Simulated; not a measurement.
# C4H2F4: single points with varied inputs

How do the results and run time of C4H2F4 respond when the settings are drawn wide?

The runs use an electronic-structure code, Gaussian basis; the settings change from run to run.

### Step 1. The molecule

The structure was relaxed beforehand with PBE0-D4 in a triple-zeta def2 set.

SMILES `FC1(F)C=CC1(F)F`, 10 atoms, charge 0, spin multiplicity 1.

Atoms are counted from 1 here; the program's logs count them from 0.

Bond lengths: F1–C2 1.344 Å, C2–F3 1.344 Å, C2–C4 1.502 Å, C2–C6 1.565 Å, C4–C5 1.335 Å, C4–H9 1.081 Å, C5–C6 1.502 Å, C5–H10 1.081 Å, C6–F7 1.344 Å, C6–F8 1.344 Å. Angles: F1–C2–F3 107.3°, F1–C2–C4 116.4°, F1–C2–C6 115.2°, F3–C2–C4 116.4°, F3–C2–C6 115.1°, C4–C2–C6 85.6°, C2–C4–C5 94.4°, C2–C4–H9 131.4°, C5–C4–H9 134.2°, C4–C5–C6 94.4°, C4–C5–H10 134.2°, C6–C5–H10 131.4°, C2–C6–C5 85.6°, C2–C6–F7 115.1°, C2–C6–F8 115.2°, C5–C6–F7 116.4°, C5–C6–F8 116.4°, F7–C6–F8 107.3°.

### Step 2. HSE06/6-31G*

This run has charge -1, multiplicity 2, coordinates scaled by 1.25, D3(BJ) with three-body dispersion.

in.yaml

```yaml
crystal:
  periodic: [false, false, false]
  atoms:
    - {symbol: F, position_ang: [-1.214102, -2.050270, 0.928886]}
    - {symbol: C, position_ang: [-1.013290, -0.583161, 0.136219]}
    - {symbol: F, position_ang: [-2.434184, -0.268872, -0.702294]}
    - {symbol: C, position_ang: [-0.319345, 0.829570, 1.159834]}
    - {symbol: C, position_ang: [1.079525, 0.963870, 0.260324]}
    - {symbol: C, position_ang: [0.626337, -0.425650, -0.918327]}
    - {symbol: F, position_ang: [1.622369, -1.777780, -0.895074]}
    - {symbol: F, position_ang: [0.402474, 0.003378, -2.526650]}
    - {symbol: H, position_ang: [-0.812006, 1.479282, 2.237991]}
    - {symbol: H, position_ang: [2.166222, 1.765384, 0.322968]}
basis:
  gaussian: {orbitals: "6-31G*"}
total_charge: -1
magnetization: {spin_polarized: true, initial_magnetization: 1}
hamiltonian: {xc: {name: HSE06}, dispersion: d3bjatm}
output: {forces: true}
```

Launch:

```sh
$ dft run in.yaml --threads 4 --pin off --events-out ev --progress --plain --max-ram 11315MiB
```

What it wrote:

```text
Functional definition: HSE06
  name "HSE06"
  cite "Heyd, Scuseria & Ernzerhof, J. Chem. Phys. 118, 8207 (2003) doi:10.1063/1.1564060"
  cite "Krukau, Vydrov, Izmaylov & Scuseria, J. Chem. Phys. 125, 224106 (2006) doi:10.1063/1.2404663"
  cite "Heyd & Scuseria, J. Chem. Phys. 120, 7274 (2004) doi:10.1063/1.1668634"
  cite "Ernzerhof & Perdew, J. Chem. Phys. 109, 3313 (1998) doi:10.1063/1.476928"
  cite "Perdew, Burke & Ernzerhof, Phys. Rev. Lett. 77, 3865 (1996) doi:10.1103/PhysRevLett.77.3865"
  parent pbe
  parameter a = 0.25
  parameter omega = 0.11/bohr
  # The whole range is PBE's own exchange, as in plane waves. The composition of these papers is wPBEh.
  exchange = pbe_x - a*pbe_x_sr(omega) + a*exact_x_sr(omega)
  correlation = pbe_c
1158 factors; integrals over basis functions are off by at most 7.8e-4 eV
110 factors; integrals over basis functions are off by at most 2.2e-7 eV
mean field evaluation 1: about -15010.7994 eV, gradient 3.7e1 eV
mean field evaluation 2: about -14916.5593 eV, gradient 1.3e2 eV
mean field evaluation 4: about -15013.7976 eV, gradient 2.8e1 eV
mean field evaluation 8: about -15018.2084 eV, gradient 2.1e-1 eV
mean field evaluation 16: about -15018.2064 eV, gradient 3.4e-3 eV
mean field evaluation 32: about -15018.2770 eV, gradient 5.5e-2 eV
mean field evaluation 64: about -15018.2371 eV, gradient 4.4e-1 eV
mean field evaluation 96: about -15018.1409 eV, gradient 3.5e0 eV
mean field -15018.28185342 eV, -551.9116783560 hartree, gradient 1.2e-6 eV, S^2 0.838253; 7 other end points of the search recorded, 0 dependent functions left out
the calculation of the forces begins
reference -15018.28187476 eV, -551.9116791403 hartree; 32, 31 occupied and 92, 93 virtual orbitals, 1158 factors
Total energy: -15018.40658649 eV, -551.9162622118 hartree
Atom 0 at    -1.214102    -2.050270     0.928886 Å, force     0.231094     3.434348    -1.424378 eV/Å
Atom 1 at    -1.013290    -0.583161     0.136219 Å, force    -0.223571    -0.100361     0.055604 eV/Å
Atom 2 at    -2.434184    -0.268872    -0.702294 Å, force     2.953644    -0.535574     2.212100 eV/Å
Atom 3 at    -0.319345     0.829570     1.159834 Å, force     3.384298    -0.315085    -2.877747 eV/Å
Atom 4 at     1.079525     0.963870     0.260324 Å, force    -3.927684    -0.960898     1.883801 eV/Å
Atom 5 at     0.626337    -0.425650    -0.918327 Å, force     0.193265    -0.052639    -0.198564 eV/Å
Atom 6 at     1.622369    -1.777780    -0.895074 Å, force    -1.842772     3.123599    -0.085492 eV/Å
Atom 7 at     0.402474     0.003378    -2.526650 Å, force     0.806474    -0.743818     3.457298 eV/Å
Atom 8 at    -0.812006     1.479282     2.237991 Å, force     1.632086    -1.725313    -3.103222 eV/Å
Atom 9 at     2.166222     1.765384     0.322968 Å, force    -3.206834    -2.124258     0.080600 eV/Å
Dipole moment:     0.171249     0.450333     0.363538 e Å
```

Run time: 23 s. Hardware: 4 threads of Arm Neoverse V1, shared host.

Largest force 4.461 eV/Å, ⟨S²⟩ 0.838.

### Step 3. B97/aug-cc-pVDZ

Set apart from the defaults: charge -1, multiplicity 2, density fitting with def2-universal-jkfit.

in.yaml

```yaml
crystal:
  periodic: [false, false, false]
  atoms:
    - {symbol: F, position_ang: [-0.971281, -1.640216, 0.743109]}
    - {symbol: C, position_ang: [-0.810632, -0.466529, 0.108975]}
    - {symbol: F, position_ang: [-1.947347, -0.215097, -0.561835]}
    - {symbol: C, position_ang: [-0.255476, 0.663656, 0.927867]}
    - {symbol: C, position_ang: [0.863620, 0.771096, 0.208259]}
    - {symbol: C, position_ang: [0.501069, -0.340520, -0.734662]}
    - {symbol: F, position_ang: [1.297895, -1.422224, -0.716059]}
    - {symbol: F, position_ang: [0.321979, 0.002702, -2.021320]}
    - {symbol: H, position_ang: [-0.649605, 1.183425, 1.790393]}
    - {symbol: H, position_ang: [1.732978, 1.412308, 0.258374]}
basis:
  gaussian: {orbitals: aug-cc-pVDZ, fitting: {mean_field: def2-universal-jkfit}}
total_charge: -1
magnetization: {spin_polarized: true, initial_magnetization: 1}
hamiltonian: {xc: {name: B97}}
```

Launched as before.

What it wrote:

```text
Functional definition: B97
  name "B97"
  cite "Becke, J. Chem. Phys. 107, 8554 (1997) doi:10.1063/1.475007"
  parameter cx = 0.1943
  parameter cx0 = 0.8094
  parameter cx1 = 0.5073
  parameter cx2 = 0.7481
  parameter css0 = 0.1737
  parameter css1 = 2.3487
  parameter css2 = -2.4868
  parameter cos0 = 0.9454
  parameter cos1 = 0.7471
  parameter cos2 = -4.5961
  exchange = spin_sum(e_x_unif_s*poly(b97_u_x, cx0, cx1, cx2)) + cx*exact_x
  correlation = spin_sum(e_c_pw_same_spin*poly(b97_u_same, css0, css1, css2))
      + integral(e_c_pw_opposite_spin*poly(b97_u_opposite, cos0, cos1, cos2))
644 factors; integrals over basis functions are off by at most 2.1e-1 eV
mean field evaluation 1: about -15032.4316 eV, gradient 4.5e1 eV
mean field evaluation 2: about -14991.1634 eV, gradient 8.5e1 eV
mean field evaluation 4: about -15042.2990 eV, gradient 8.6e0 eV
mean field evaluation 8: about -15042.5810 eV, gradient 2.9e-1 eV
mean field evaluation 16: about -15042.8644 eV, gradient 7.2e-1 eV
mean field evaluation 32: about -15042.8720 eV, gradient 3.0e-6 eV
mean field evaluation 64: about -15042.7718 eV, gradient 3.1e0 eV
mean field -15042.87197860 eV, -552.8153487887 hartree, gradient 3.0e-6 eV, S^2 0.750522; 7 other end points of the search recorded, 0 dependent functions left out
reference -15042.87203699 eV, -552.8153509347 hartree; 32, 31 occupied and 170, 171 virtual orbitals, 644 factors
Total energy: -15042.87203699 eV, -552.8153509347 hartree
```

Wall time 1.9 min (4 threads of Arm Neoverse V1, shared host); peak memory 0.84 GiB.

⟨S²⟩ 0.751.

### Step 4. B2PLYP/def2-mTZVPP

Options: density fitting with cc-pVTZ-jkfit, a grid of angular degree 11.

in.yaml: that of step 3 with these lines changed.

```diff
@@ -14,5 +14,4 @@
 basis:
-  gaussian: {orbitals: aug-cc-pVDZ, fitting: {mean_field: def2-universal-jkfit}}
-total_charge: -1
-magnetization: {spin_polarized: true, initial_magnetization: 1}
-hamiltonian: {xc: {name: B97}}
+  gaussian: {orbitals: def2-mTZVPP, fitting: {mean_field: cc-pVTZ-jkfit}, final_grid: {core_spheres: 5, valence_spheres: 4, degree: 11}}
+hamiltonian: {xc: {name: B2PLYP}}
+output: {forces: true}
```

Launched as before.

What it wrote:

```text
Functional definition: B2PLYP
  name "B2PLYP"
  cite "Grimme, J. Chem. Phys. 124, 034108 (2006) doi:10.1063/1.2148954"
  cite "Becke, Phys. Rev. A 38, 3098 (1988) doi:10.1103/PhysRevA.38.3098"
  cite "Lee, Yang & Parr, Phys. Rev. B 37, 785 (1988) doi:10.1103/PhysRevB.37.785"
  parameter a = 0.53
  parameter c = 0.27
  exchange = (1 - a)*b88_x + a*exact_x
  correlation = (1 - c)*lyp_c + c*(mp2_os + mp2_ss)
692 factors; integrals over basis functions are off by at most 2.3e-1 eV
mean field evaluation 1: about -15024.9299 eV, gradient 4.8e1 eV
mean field evaluation 2: about -15024.9380 eV, gradient 4.8e1 eV
mean field evaluation 4: about -15028.7745 eV, gradient 5.3e0 eV
mean field evaluation 8: about -15028.8261 eV, gradient 1.0e-1 eV
mean field evaluation 16: about -15028.8262 eV, gradient 5.0e-6 eV
mean field -15028.82615472 eV, -552.2991742815 hartree, gradient 5.2e-6 eV, S^2 0.000000; 0 other end points of the search recorded, 0 dependent functions left out
8 core orbitals not correlated: weight in the atoms' cores, before any rotation towards them, 1.000 or more for the frozen orbitals, at most 0.000 for the correlated occupied ones
reference -15028.82628056 eV, -552.2991789063 hartree; 23, 23 occupied and 151, 151 virtual orbitals, 692 factors
second order -45.31439617 eV of doubles, -0.00000000 eV of singles
the calculation of the forces begins
Total energy: -15041.06116753 eV, -552.7488027092 hartree
Atom 0 at    -0.971281    -1.640216     0.743109 Å, force    -0.044432    -0.505840     0.297692 eV/Å
Atom 1 at    -0.810632    -0.466529     0.108975 Å, force     0.339398     0.211198    -0.023965 eV/Å
Atom 2 at    -1.947347    -0.215097    -0.561835 Å, force    -0.491187     0.142431    -0.297111 eV/Å
Atom 3 at    -0.255476     0.663656     0.927867 Å, force    -0.209444     0.159123     0.332295 eV/Å
Atom 4 at     0.863620     0.771096     0.208259 Å, force     0.362027     0.215942    -0.037513 eV/Å
Atom 5 at     0.501069    -0.340520    -0.734662 Å, force    -0.186557     0.160061     0.317491 eV/Å
Atom 6 at     1.297895    -1.422224    -0.716059 Å, force     0.357171    -0.469649     0.039542 eV/Å
Atom 7 at     0.321979     0.002702    -2.021320 Å, force    -0.088773     0.181187    -0.553799 eV/Å
Atom 8 at    -0.649605     1.183425     1.790393 Å, force     0.002716    -0.044992    -0.051077 eV/Å
Atom 9 at     1.732978     1.412308     0.258374 Å, force    -0.040919    -0.049461    -0.023556 eV/Å
Dipole moment:     0.213607     0.521910     0.410069 e Å
```

Wall time 3.5 s (4 threads of Arm Neoverse V1, shared host).

Largest force 0.591 eV/Å, dipole 3.35 D.

### Step 5. wB97M-V/STO-3G

This run has atoms shaken by 0.03 Å, a grid of angular degree 23.

in.yaml

```yaml
crystal:
  periodic: [false, false, false]
  atoms:
    - {symbol: F, position_ang: [-1.038524, -1.616538, 0.683719]}
    - {symbol: C, position_ang: [-0.802942, -0.474131, 0.084936]}
    - {symbol: F, position_ang: [-1.965156, -0.230858, -0.604221]}
    - {symbol: C, position_ang: [-0.221557, 0.691583, 0.937518]}
    - {symbol: C, position_ang: [0.838360, 0.745254, 0.205139]}
    - {symbol: C, position_ang: [0.541191, -0.338211, -0.721063]}
    - {symbol: F, position_ang: [1.315402, -1.400574, -0.735305]}
    - {symbol: F, position_ang: [0.310299, 0.047507, -2.023479]}
    - {symbol: H, position_ang: [-0.686832, 1.222589, 1.792106]}
    - {symbol: H, position_ang: [1.721874, 1.427444, 0.212549]}
basis:
  gaussian: {orbitals: STO-3G, final_grid: {core_spheres: 8, valence_spheres: 7, degree: 23}}
hamiltonian: {xc: {name: wB97M-V}}
output: {forces: true}
```

Same command.

What it wrote:

```text
Functional definition: wB97M-V
  name "wB97M-V"
  cite "Mardirossian & Head-Gordon, J. Chem. Phys. 144, 214110 (2016) doi:10.1063/1.4952647"
  cite "Becke, J. Chem. Phys. 107, 8554 (1997) doi:10.1063/1.475007"
  cite "Vydrov & Van Voorhis, J. Chem. Phys. 133, 244103 (2010) doi:10.1063/1.3521275"
  # Of w^i u^j: cxij and so on, Table III.
  parameter omega = 0.3/bohr
  parameter cx = 0.15
  parameter cx01 = 1.007
  parameter cx10 = 0.259
  parameter css00 = 0.443
  parameter css04 = -1.437
  parameter css10 = -4.535
  parameter css20 = -3.390
  parameter css43 = 4.278
  parameter cos00 = 1.000
  parameter cos10 = 1.358
  parameter cos20 = 2.924
  parameter cos21 = -8.812
  parameter cos60 = -1.390
  parameter cos61 = 9.142
  parameter b = 6.0
  parameter c = 0.01
  gx(w, u) = 1 - cx + cx01*u + cx10*w
  gss(w, u) = css00 + css04*u^4 + css10*w + css20*w^2 + css43*w^4*u^3
  gos(w, u) = cos00 + cos10*w + (cos20 + cos21*u)*w^2 + (cos60 + cos61*u)*w^6
  exchange = spin_sum(e_x_unif_sr(omega)*gx(b97_w, b97_u_x)) + cx*exact_x_sr(omega) + exact_x_lr(omega)
  correlation = spin_sum(e_c_pw_mod_same_spin*gss(b97_w, b97_u_same))
      + integral(e_c_pw_mod_opposite_spin*gos(b97_w_opposite, b97_u_opposite)) + vv10(b, c)
614 factors; integrals over basis functions are off by at most 3.0e-5 eV
166 factors; integrals over basis functions are off by at most 1.1e-6 eV
mean field evaluation 1: about -14831.9494 eV, gradient 4.0e1 eV
mean field evaluation 2: about -14834.6429 eV, gradient 3.2e1 eV
mean field evaluation 4: about -14837.1975 eV, gradient 5.6e-1 eV
mean field evaluation 8: about -14837.1348 eV, gradient 1.6e-2 eV
mean field -14837.13483574 eV, -545.2546482422 hartree, gradient 2.2e-5 eV, S^2 0.000000; 0 other end points of the search recorded, 0 dependent functions left out
the calculation of the forces begins
reference -14837.13485056 eV, -545.2546487868 hartree; 31, 31 occupied and 11, 11 virtual orbitals, 614 factors
Total energy: -14837.13485056 eV, -545.2546487868 hartree
Atom 0 at    -1.038524    -1.616538     0.683719 Å, force    -0.163852    -4.224310     2.539954 eV/Å
Atom 1 at    -0.802942    -0.474131     0.084936 Å, force    -1.656565     1.864969    -0.071239 eV/Å
Atom 2 at    -1.965156    -0.230858    -0.604221 Å, force    -0.950394     1.049945    -1.109440 eV/Å
Atom 3 at    -0.221557     0.691583     0.937518 Å, force    -3.718964     0.103984     2.402622 eV/Å
Atom 4 at     0.838360     0.745254     0.205139 Å, force     5.568548     4.532942     0.705624 eV/Å
Atom 5 at     0.541191    -0.338211    -0.721063 Å, force    -1.759687     0.329551    -2.714114 eV/Å
Atom 6 at     1.315402    -1.400574    -0.735305 Å, force     2.757596    -3.496253     0.055970 eV/Å
Atom 7 at     0.310299     0.047507    -2.023479 Å, force    -0.047318     0.499179    -1.440027 eV/Å
Atom 8 at    -0.686832     1.222589     1.792106 Å, force     0.641381    -0.084609    -0.473367 eV/Å
Atom 9 at     1.721874     1.427444     0.212549 Å, force    -0.670744    -0.575400     0.104016 eV/Å
Dipole moment:     0.112713     0.191120     0.214769 e Å
```

Wall time 2 s (4 threads of Arm Neoverse V1, shared host).

Largest force 7.215 eV/Å, dipole 1.48 D.

### Step 6. B97M-V/x2c-TZVPPall

Set apart from the defaults: charge -1, multiplicity 2, the search for lower states set to off.

in.yaml

```yaml
crystal:
  periodic: [false, false, false]
  atoms:
    - {symbol: F, position_ang: [-0.971281, -1.640216, 0.743109]}
    - {symbol: C, position_ang: [-0.810632, -0.466529, 0.108975]}
    - {symbol: F, position_ang: [-1.947347, -0.215097, -0.561835]}
    - {symbol: C, position_ang: [-0.255476, 0.663656, 0.927867]}
    - {symbol: C, position_ang: [0.863620, 0.771096, 0.208259]}
    - {symbol: C, position_ang: [0.501069, -0.340520, -0.734662]}
    - {symbol: F, position_ang: [1.297895, -1.422224, -0.716059]}
    - {symbol: F, position_ang: [0.321979, 0.002702, -2.021320]}
    - {symbol: H, position_ang: [-0.649605, 1.183425, 1.790393]}
    - {symbol: H, position_ang: [1.732978, 1.412308, 0.258374]}
basis:
  gaussian: {orbitals: x2c-TZVPPall}
total_charge: -1
magnetization: {spin_polarized: true, initial_magnetization: 1}
hamiltonian: {xc: {name: B97M-V}}
scf: {lower_state_search: off}
```

The command is unchanged.

What it wrote:

```text
Functional definition: B97M-V
  name "B97M-V"
  cite "Mardirossian & Head-Gordon, J. Chem. Phys. 142, 074111 (2015) doi:10.1063/1.4907719"
  cite "Becke, J. Chem. Phys. 107, 8554 (1997) doi:10.1063/1.475007"
  cite "Vydrov & Van Voorhis, J. Chem. Phys. 133, 244103 (2010) doi:10.1063/1.3521275"
  # Of w^i u^j: cxij and so on, Table III.
  parameter cx00 = 1.000
  parameter cx01 = 1.308
  parameter cx02 = 1.901
  parameter cx10 = 0.416
  parameter cx11 = 3.070
  parameter css00 = 1.000
  parameter css02 = -1.855
  parameter css10 = -5.668
  parameter css32 = -20.497
  parameter css42 = -20.364
  parameter cos00 = 1.000
  parameter cos01 = 1.573
  parameter cos03 = -6.298
  parameter cos10 = 2.535
  parameter cos32 = -6.427
  parameter b = 6.0
  parameter c = 0.01
  gx(w, u) = cx00 + cx01*u + cx02*u^2 + (cx10 + cx11*u)*w
  gss(w, u) = css00 + css02*u^2 + css10*w + (css32*w^3 + css42*w^4)*u^2
  gos(w, u) = cos00 + cos01*u + cos03*u^3 + cos10*w + cos32*w^3*u^2
  exchange = spin_sum(e_x_unif_s*gx(b97_w, b97_u_x))
  correlation = spin_sum(e_c_pw_mod_same_spin*gss(b97_w, b97_u_same))
      + integral(e_c_pw_mod_opposite_spin*gos(b97_w_opposite, b97_u_opposite)) + vv10(b, c)
these checks for a lower state are left out or cut short: stability, starts, cluster_reference, orbital_swaps, neighbouring_geometries, increment
1462 factors; their error is unknown
mean field evaluation 1: about -15049.8878 eV, gradient 4.5e1 eV
mean field evaluation 2: about -15019.3523 eV, gradient 8.2e1 eV
mean field evaluation 4: about -15059.1105 eV, gradient 6.8e0 eV
mean field evaluation 8: about -15059.2491 eV, gradient 2.5e-1 eV
mean field evaluation 16: about -15059.2070 eV, gradient 1.3e-3 eV
mean field -15059.20694406 eV, -553.4156476972 hartree, gradient 4.8e-6 eV, S^2 0.754946; 0 other end points of the search recorded, 0 dependent functions left out
reference -15059.20699165 eV, -553.4156494462 hartree; 32, 31 occupied and 244, 245 virtual orbitals, 1462 factors
Total energy: -15059.20699165 eV, -553.4156494462 hartree
Relativity: scalar
Checks for a lower state left out: stability, starts, cluster_reference, orbital_swaps, neighbouring_geometries, increment
```

Wall time 12 s (4 threads of Arm Neoverse V1, shared host).

⟨S²⟩ 0.755.

### Step 7. CAM-B3LYP/def2-TZVPP

Options: D3(BJ) with three-body dispersion.

in.yaml: that of step 6 with these lines changed.

```diff
@@ -14,6 +14,3 @@
 basis:
-  gaussian: {orbitals: x2c-TZVPPall}
-total_charge: -1
-magnetization: {spin_polarized: true, initial_magnetization: 1}
-hamiltonian: {xc: {name: B97M-V}}
-scf: {lower_state_search: off}
+  gaussian: {orbitals: def2-TZVPP}
+hamiltonian: {xc: {name: CAM-B3LYP}, dispersion: d3bjatm}
```

Same command.

What it wrote:

```text
Functional definition: CAM-B3LYP
  name "CAM-B3LYP"
  cite "Yanai, Tew & Handy, Chem. Phys. Lett. 393, 51 (2004) doi:10.1016/j.cplett.2004.06.011"
  cite "Iikura, Tsuneda, Yanai & Hirao, J. Chem. Phys. 115, 3540 (2001) doi:10.1063/1.1383587"
  cite "Becke, Phys. Rev. A 38, 3098 (1988) doi:10.1103/PhysRevA.38.3098"
  cite "Lee, Yang & Parr, Phys. Rev. B 37, 785 (1988) doi:10.1103/PhysRevB.37.785"
  cite "Vosko, Wilk & Nusair, Can. J. Phys. 58, 1200 (1980) doi:10.1139/p80-159"
  parameter alpha = 0.19
  parameter beta = 0.46
  parameter omega = 0.33/bohr
  parameter ac = 0.81
  # Exact exchange under (alpha + beta erf(omega r))/r, Becke's under what is left of 1/r.
  exchange = (1 - alpha - beta)*b88_x + beta*b88_x_sr(omega) + alpha*exact_x + beta*exact_x_lr(omega)
  correlation = (1 - ac)*vwn5_c + ac*lyp_c
1462 factors; their error is unknown
306 factors; integrals over basis functions are off by at most 6.8e-6 eV
mean field evaluation 1: about -15043.5785 eV, gradient 5.3e1 eV
mean field evaluation 2: about -15044.4824 eV, gradient 5.2e1 eV
mean field evaluation 4: about -15048.1935 eV, gradient 2.3e0 eV
mean field evaluation 8: about -15048.1999 eV, gradient 2.2e-2 eV
mean field evaluation 16: about -15048.2063 eV, gradient 6.9e-5 eV
mean field -15048.20632934 eV, -553.0113825625 hartree, gradient 6.9e-5 eV, S^2 0.000000; 0 other end points of the search recorded, 0 dependent functions left out
reference -15048.20643169 eV, -553.0113863241 hartree; 31, 31 occupied and 245, 245 virtual orbitals, 1462 factors
Total energy: -15048.35337160 eV, -553.0167862662 hartree
```

Wall time 3.9 s (4 threads of Arm Neoverse V1, shared host); peak memory 0.7 GiB.

(Continued in part 2 of 2.)
